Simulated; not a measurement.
# Nudged elastic band run: Ca₈ClF₁₆

input.yaml

```yaml
crystal:
  lattice:
    - [7.725142, 0.0, 0.0]
    - [0.0, 5.4625, 0.0]
    - [0.0, 0.0, 17.793856]
  atoms:
    - { symbol: Ca, position: [0.0, 0.0, 0.0561992] }
    - { symbol: F, position: [0.25, 0.25, 0.0561992] }
    - { symbol: F, position: [-0.00049367, 0.24726456, 0.15988519] }
    - { symbol: Ca, position: [0.75013115, 0.50007372, 0.15770924] }
    - { symbol: F, position: [-0.00039063, 0.75303163, 0.1600844] }
    - { symbol: F, position: [0.25, 0.75, 0.0561992] }
    - { symbol: Ca, position: [0.2499977, 0.50005894, 0.15676149] }
    - { symbol: F, position: [0.50058308, 0.75301017, 0.15984856] }
    - { symbol: F, position: [0.75, 0.75, 0.0561992] }
    - { symbol: Ca, position: [0.5, 0.0, 0.0561992] }
    - { symbol: F, position: [0.75, 0.25, 0.0561992] }
    - { symbol: F, position: [0.50057707, 0.24747316, 0.15999501] }
    - { symbol: Ca, position: [0.50114425, 0.00088243, 0.2707942] }
    - { symbol: F, position: [0.75057883, 0.24846816, 0.26678749] }
    - { symbol: F, position: [0.49652833, 0.26453697, 0.37237394] }
    - { symbol: Ca, position: [0.25000488, 0.49947462, 0.36432288] }
    - { symbol: F, position: [0.49672594, 0.73722653, 0.37364689], spin: 0.08 }
    - { symbol: F, position: [0.74957545, 0.7522595, 0.26693522] }
    - { symbol: Ca, position: [0.75039214, 0.50003761, 0.3686008] }
    - { symbol: F, position: [0.00330466, 0.73560607, 0.37322686] }
    - { symbol: F, position: [0.25080156, 0.75236826, 0.26528617] }
    - { symbol: Ca, position: [-0.0009192, 0.00018269, 0.27117959] }
    - { symbol: F, position: [0.24946806, 0.24784514, 0.26504102] }
    - { symbol: F, position: [0.00321144, 0.26382192, 0.3738369] }
    - { symbol: Cl, position: [0.68661882, 0.53919297, 0.52443328], spin: 0.58 }
magnetization:
  spin_polarized: true
basis:
  ecutwfc: 420.0
kpoints:
  mp_grid: { grid: [2, 2, 1] }
hamiltonian:
  xc: pbesol
  pseudopotentials: { kind: paw, paw: { folder: soft_1 } }
scf:
  occupations: { method: fermi_dirac, width: 0.05 }
  lower_state_search: "off"
neb:
  images: 5
  f_tol: 0.05
  initial_path: linear
  max_iterations: 53
  optimiser: fire
  constraints: [{ sites: [0, 1, 5, 8, 9, 10] }]
  final_atoms:
    - { symbol: Ca, position: [0.0, 0.0, 0.05619917] }
    - { symbol: F, position: [0.24999999, 0.25, 0.05619917] }
    - { symbol: F, position: [9.503e-05, 0.24646016, 0.15920587] }
    - { symbol: Ca, position: [0.75018566, 0.49957127, 0.1570861] }
    - { symbol: F, position: [-0.00159024, 0.7515002, 0.1616944] }
    - { symbol: F, position: [0.24999999, 0.75, 0.05619917] }
    - { symbol: Ca, position: [0.24947023, 0.49949535, 0.15642058] }
    - { symbol: F, position: [0.50108696, 0.75557998, 0.15949433] }
    - { symbol: F, position: [0.74999996, 0.75, 0.05619917] }
    - { symbol: Ca, position: [0.49999997, 0.0, 0.05619917] }
    - { symbol: F, position: [0.74999996, 0.25, 0.05619917] }
    - { symbol: F, position: [0.50009418, 0.25034471, 0.16030012] }
    - { symbol: Ca, position: [0.500536, 0.00732418, 0.26901152] }
    - { symbol: F, position: [0.75532357, 0.24261166, 0.26510574] }
    - { symbol: F, position: [0.50063831, 0.28105352, 0.36710881] }
    - { symbol: Ca, position: [0.24433741, 0.48952694, 0.36456115] }
    - { symbol: F, position: [0.47746922, 0.76038984, 0.38004746] }
    - { symbol: F, position: [0.74111277, 0.74628494, 0.26972346] }
    - { symbol: Ca, position: [0.75940811, 0.48838067, 0.36791065] }
    - { symbol: F, position: [0.00375277, 0.7265882, 0.37113333] }
    - { symbol: F, position: [0.25645401, 0.74598962, 0.26604226] }
    - { symbol: Ca, position: [-0.00029553, -0.00676262, 0.27182437] }
    - { symbol: F, position: [0.24564389, 0.24182817, 0.26442547] }
    - { symbol: F, position: [0.00186476, 0.25230525, 0.3752811] }
    - { symbol: Cl, position: [0.60809211, 0.72622198, 0.49298149] }
  order_check: true
```

Run as:

```bash
$ dft run input.yaml --threads 4 --pin off --max-ram 10240MiB --backend cpu --events-out ev --progress --plain --runs-dir out
```

Output, in part (warnings, iteration lines):

```
NEB end point (image 0): max|allowed force component| = 2.943e-2 eV/Å (the criterion of neb.relax_end_points is 1.000e-2)
NEB end point (image 6): max|allowed force component| = 1.317e-2 eV/Å (the criterion of neb.relax_end_points is 1.000e-2)
NEB iter   1: max|band force component| = 4.594e-1 eV/Å  barrier→ = -0.0140 eV  barrier← = 0.3364 eV  CI = image 1  Δτ_max = 0.0083 Å  (169 SCF iters)
NEB iter   2: max|band force component| = 4.403e-1 eV/Å  barrier→ = -0.0146 eV  barrier← = 0.3358 eV  CI = image 1  Δτ_max = 0.0163 Å  (49 SCF iters)
NEB iter   3: max|band force component| = 4.012e-1 eV/Å  barrier→ = -0.0155 eV  barrier← = 0.3349 eV  CI = image 1  Δτ_max = 0.0237 Å  (56 SCF iters)
NEB iter   4: max|band force component| = 3.418e-1 eV/Å  barrier→ = -0.0164 eV  barrier← = 0.3341 eV  CI = image 1  Δτ_max = 0.0300 Å  (57 SCF iters)
NEB iter   5: max|band force component| = 2.732e-1 eV/Å  barrier→ = -0.0169 eV  barrier← = 0.3336 eV  CI = image 1  Δτ_max = 0.0347 Å  (55 SCF iters)
NEB iter   6: max|band force component| = 2.220e-1 eV/Å  barrier→ = -0.0168 eV  barrier← = 0.3336 eV  CI = image 1  Δτ_max = 0.0369 Å  (55 SCF iters)
NEB iter   7: max|band force component| = 1.646e-1 eV/Å  barrier→ = -0.0162 eV  barrier← = 0.3343 eV  CI = image 1  Δτ_max = 0.0031 Å  (55 SCF iters)
NEB iter   8: max|band force component| = 1.621e-1 eV/Å  barrier→ = -0.0160 eV  barrier← = 0.3344 eV  CI = image 1  Δτ_max = 0.0061 Å  (41 SCF iters)
[... lines left out ...]
Error: NEB band did not converge after 53 iterations: max|band force component| = 1.39e-1 eV/Å (threshold 5.0e-2), which iteration 22 met ahead of a move of the climbing image (`neb.f_tol`); raise `neb.max_iterations` in a new run, which can start from the last band evaluated (`neb.initial_path`, …
```

The run ended unconverged. The band force fell under the threshold earlier too, but the program's further tests of the path sent the band on. The band didn't meet its force threshold, so its energies are provisional: the largest band force was still 0.14 eV/Å, and over the last iterations the top stayed at 0.00 eV. Limits of this set-up: coarse k mesh, thin slab, slab without dipole correction, PAW files made for another functional, a typed lattice constant that wasn't relaxed here.

Final band:

```csv
image,path coordinate (Å),energy (eV)
0,0.00,0.000
1,0.27,-0.018
2,0.54,-0.107
3,0.81,-0.251
4,1.08,-0.323
5,1.35,-0.347
6,1.62,-0.350
```

Run time: 40 min on 4 threads of Intel(R) Xeon(R) 6975P-C (Granite Rapids), on a shared host, peak memory 5.4 GiB.
